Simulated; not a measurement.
# NbC: states over the whole Brillouin zone

Is NbC a metal, and what do its states look like over the zone? Levels and slopes are computed on a dense mesh; the geometry is as given.

Computed with an electronic-structure code (DFT PBE, scalar-relativistic, plane waves, PAW; levels and slopes on a dense k mesh at the converged density, unless a step's input says otherwise).

### Step 1. Starting point

Symmetry: Fm-3m, No. 225, cubic system. Conventional cell: a = 4.469 Å, b = 4.469 Å, c = 4.469 Å, α = 90.00°, β = 90.00°, γ = 90.00°. Nb (site symmetry m-3m) has 6 C at 2.23 Å as nearest neighbours. C (site symmetry m-3m) is surrounded by 6 Nb at 2.23 Å.

Structure file:

```xyz
2
Lattice="0.0000 2.2346 2.2346 2.2346 0.0000 2.2346 2.2346 2.2346 0.0000" Properties=species:S:1:pos:R:3 pbc="T T T"
Nb    0.0000    0.0000    0.0000
C     2.2346    2.2346    2.2346
```

The structure comes from the Crystallography Open Database and is not relaxed.

### Step 2. The run

The input, input.yaml:

```yaml
crystal:
  lattice:
    - [0.0, 2.23455, 2.23455]
    - [2.23455, 0.0, 2.23455]
    - [2.23455, 2.23455, 0.0]
  atoms:
    - { symbol: Nb, position: [0.0, 0.0, 0.0] }
    - { symbol: C, position: [0.5, 0.5, 0.5] }
basis:
  ecutwfc: 420
kpoints:
  mp_grid: { grid: [16, 16, 16] }
hamiltonian:
  xc: pbe
scf:
  occupations: { method: gaussian, width: 0.05 }
output:
  forces: true
  eigenvalues: true
  eigenstates:
    nscf_kmesh: { grid: [34, 34, 34] }
    top_band: c6
    de_dk: true
    localisation: true
  stress: true
checkpoint:
  write: ck
  compress: false
  write_wavefunctions: false
  write_every: 100000
```

Started as:

```bash
$ dft run input.yaml --threads 1 --pin off --max-ram 3072MiB --backend cpu --events-out ev --progress --plain --runs-dir out
```

Output, shortened:

```text
Warning: RAYON_NUM_THREADS=1 ignored (pool sized by the plan → 1); use --threads N
[...]
Pseudopotentials: kind: paw
Pseudopotential: Nb, paw, valence charge 13, recommended cutoff 420 eV (normal), Nb.paw
Pseudopotential: C, paw, valence charge 4, recommended cutoff 420 eV (normal), C.paw
Functional definition: PBE
[...]
Crystal: 2 atoms, lattice volume = 22.315 Å³
Basis set: ecut = 420 eV, 411 PW (Γ), exchange–correlation on 48×48×48 points (8 copies of the dense FFT grid, shifted against one another)
Bands: 13, of which v1, the nominal top of the filled ones, is band 9 counted from 1 (8 counted from 0)
Symmetry: 48 space group operations
Space group: Fm-3m (ITA 225), of the structure as read, at distance tolerance 2.8e-5 Å
k-points: 145 of 4096
[...]
SCF iter   1: F=—  HF=-4804.315263 eV  |F-HF|=—  |Δ(HF+E_count)|=         —  Δρ=4.46e-3  dr2=5.75e-3  ethr=1.77e-3  ⟨swp⟩=5.1  Hψ=9851  notcnv=0
[...]
SCF iter   7: F=-4804.313927 eV  HF=-4804.313927 eV  |F-HF|=1.82e-12  |Δ(HF+E_count)|=  4.80e-10  Δρ=1.74e-7  dr2=2.74e-12  ethr=1.00e-12  ⟨swp⟩=6.0  Hψ=9427  notcnv=0
[...]
NSCF: frozen V_eff on 1059 k-points
SCF converged after 7 iterations
Free energy (F): -4804.313927 eV
[...]
E sigma→0 (E₀):  -4804.313511 eV
Entropy (-TS):   -0.000831 eV (-0.416 meV/atom)
Fermi energy:    18.767012 eV
[...]
--- Forces (eV/Å), atoms counted from 1 ---
  atom   1  Nb    -0.00000000     0.00000000    -0.00000000
  atom   2  C      0.00000000    -0.00000000    -0.00000000
[...]
--- Stress (GPa, compression-positive) ---
        3.266277      -0.000000      -0.000000
       -0.000000       3.266277       0.000000
        0.000000       0.000000       3.266277
  P = ⅓ Tr σ = 3.2663 GPa (32.663 kbar)
--- Band table (eV; the first three rows and the last of 145) ---
  k-point 0: bands = ["-36.9318", "-12.6525", "-12.6525", "-12.6525", "5.3652", "17.4917", "17.4917", "17.4917", "18.5764", "18.5764", "18.5764", "19.1561", "19.1561"]
[...]
--- Fermi surface from the table of eigenstates, both spin states counted (twice the sheets' area in a run without spin) ---
  How far the three rows differ hints at the mesh's error and does not bound it.
  reading                E - E_F (eV)   area (Å⁻²)  resistivity times mean free path along x, y, z (Ω·m²), under one mean free path over the surface
  by tetrahedra                0.0550       42.745  7.1520e-16  7.1520e-16  7.1520e-16
  by the states' slopes        0.0496       42.719  7.1565e-16  7.1565e-16  7.1565e-16
  on every second point        0.0644       42.277  7.2313e-16  7.2313e-16  7.2313e-16
```

Run time: 19 s. Hardware: 1 thread of Arm Neoverse V1, shared host; peak memory 0.42 GiB.

### Step 3. What the table of eigenstates holds

Levels at named points, in eV from the Fermi level, on the 34×34×34 mesh:

```csv
band,Γ,X,L,lowest,highest
9,-0.25,-1.33,2.12,-2.15,2.12
10,-0.25,1.97,2.12,-0.86,3.07
11,-0.25,3.21,3.55,-0.25,3.55
12,0.33,3.21,5.76,0.33,7.39
13,0.33,6.45,8.90,0.33,8.90
```

### Step 4. The Fermi surface

Band 9: a sheet that is open in all directions, neither an electron nor a hole pocket (the band is filled at Γ and X and empty at L); mean Fermi speed 8.3 × 10⁵ m/s.
Band 10: one electron pocket centred at Γ (2.1 % of the zone); weight Nb (73 %) and C (27 %).
Band 11: one electron pocket centred at Γ (0.09 % of the zone).

The sheets in more detail.

Band 9: Nb (63 %) and C (37 %). Band 10: Nb (73 %) and C (27 %). Band 11: C (77 %) and Nb (23 %).

Closed pockets.

The electron pocket of band 10 at Γ: about 0.51 Å⁻², so F = ħA/2πe ≈ 5.3 kT; it holds 0.042 electrons per cell.

In a rigid-band picture, lowering the level by 0.25 eV removes 0.17 electrons a cell and raising it adds 0.19; the density of states goes from 0.69 through 0.73 to 0.78 states/eV.

### Step 5. Results

| quantity | value |
| --- | --- |
| bands with resolved sheets at the Fermi level | 3 |
| density of states at the Fermi level | 0.73 states/eV per cell |
| intraband plasma frequencies, principal values in rising order | 7.4, 7.4 and 7.4 eV |

**Reading.** Three bands cross the Fermi level with sheets large enough to resolve; this is a three-dimensional metal. Band 9 adds most to the density of states (0.62 states/eV), with a mean Fermi speed of 8.3 × 10⁵ m/s.
